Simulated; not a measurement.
Geometry optimisation, DFT PBEsol, scalar-relativistic, plane waves, PAW.

input.yaml

```yaml
crystal:
  lattice:
    - [-3.073514, -5.323482, 0.0]
    - [4.610271, -2.661741, 0.0]
    - [0.0, 0.0, 5.045248]
  atoms:
    - { symbol: Si, position: [0.50000003, 0.33333335, 0.49960237] }
    - { symbol: Si, position: [0.50000004, 0.66666669, 0.99960234] }
    - { symbol: C, position: [0.50000003, 0.33333335, 0.87539755] }
    - { symbol: C, position: [0.50000004, 0.66666669, 0.37539758] }
    - { symbol: Si, position: [0.25000003, 0.83333334, 0.49960237] }
    - { symbol: Si, position: [0.25000001, 0.16666668, 0.99960234] }
    - { symbol: C, position: [0.25000003, 0.83333334, 0.87539755] }
    - { symbol: C, position: [0.25000001, 0.16666668, 0.37539758] }
    - { symbol: Si, position: [1.0e-08, 0.33333333, 0.49960237] }
    - { symbol: Si, position: [2.0e-08, 0.66666667, 0.99960234] }
    - { symbol: C, position: [1.0e-08, 0.33333333, 0.87539755] }
    - { symbol: C, position: [2.0e-08, 0.66666667, 0.37539758] }
    - { symbol: Si, position: [0.75000005, 0.83333335, 0.49960237] }
    - { symbol: Si, position: [0.75000003, 0.1666667, 0.99960234] }
    - { symbol: C, position: [0.75000005, 0.83333335, 0.87539755] }
    - { symbol: C, position: [0.75000003, 0.1666667, 0.37539758] }
    - { symbol: Na, position: [0.8775179, 0.0934289, 0.69158952], spin: 1.0 }
magnetization:
  spin_polarized: true
basis:
  ecutwfc: 420.0
kpoints:
  mp_grid: { grid: [2, 2, 2] }
hamiltonian:
  xc: pbesol
  pseudopotentials: { kind: paw, paw: { folder: soft_1 } }
scf:
  occupations: { method: fermi_dirac, width: 0.05 }
  lower_state_search: "off"
relax:
  f_tol: 0.03
  max_steps: 60
  adjacent_minimum: "off"
```

Launched with:

```bash
$ dft run input.yaml --threads 1 --pin off --max-ram 3072MiB --backend cpu --events-out ev --progress --plain --runs-dir out
```

**Question.** Where does it end, and by what steps?

**Answer.** The forces met the threshold. Limits of this set-up: coarse k mesh, PAW files made for another functional. After 7 steps the energy has fallen by 8.628 eV; Na17 moved furthest, 0.84 Å. The start is strongly strained (largest force component 10 eV/Å).

```csv
step,energy less start (eV),largest force component (eV/Å),accepted
0,0.0000,9.853,yes
1,-3.9498,7.764,yes
2,-6.4068,5.460,yes
3,-7.6132,3.934,yes
4,-8.4319,1.857,yes
5,-8.6224,0.246,yes
6,-8.6281,0.030,yes
7,-8.6282,0.003,yes
```

```xyz
17
Lattice="-3.0735 -5.3235 0.0000 4.6103 -2.6617 0.0000 0.0000 0.0000 5.0452" Properties=species:S:1:pos:R:3
Si -0.015 -3.489 2.556
Si 1.556 -4.396 5.021
C 0.037 -3.519 4.420
C 1.484 -4.354 1.835
Si 2.998 -3.637 2.460
Si 0.039 -1.804 5.102
C 3.075 -3.554 4.425
C 0.057 -1.747 1.921
Si 1.748 -0.958 2.470
Si 3.102 -1.740 5.086
C 1.622 -0.885 4.450
C 3.215 -1.805 1.888
Si 1.620 -6.025 2.460
Si -1.447 -4.379 5.102
C 1.586 -6.133 4.425
C -1.487 -4.422 1.921
Na -3.014 -5.307 3.444
```

Time of the run: 51 s on 1 thread of Arm Neoverse V2, on a shared host, peak memory 0.46 GiB.
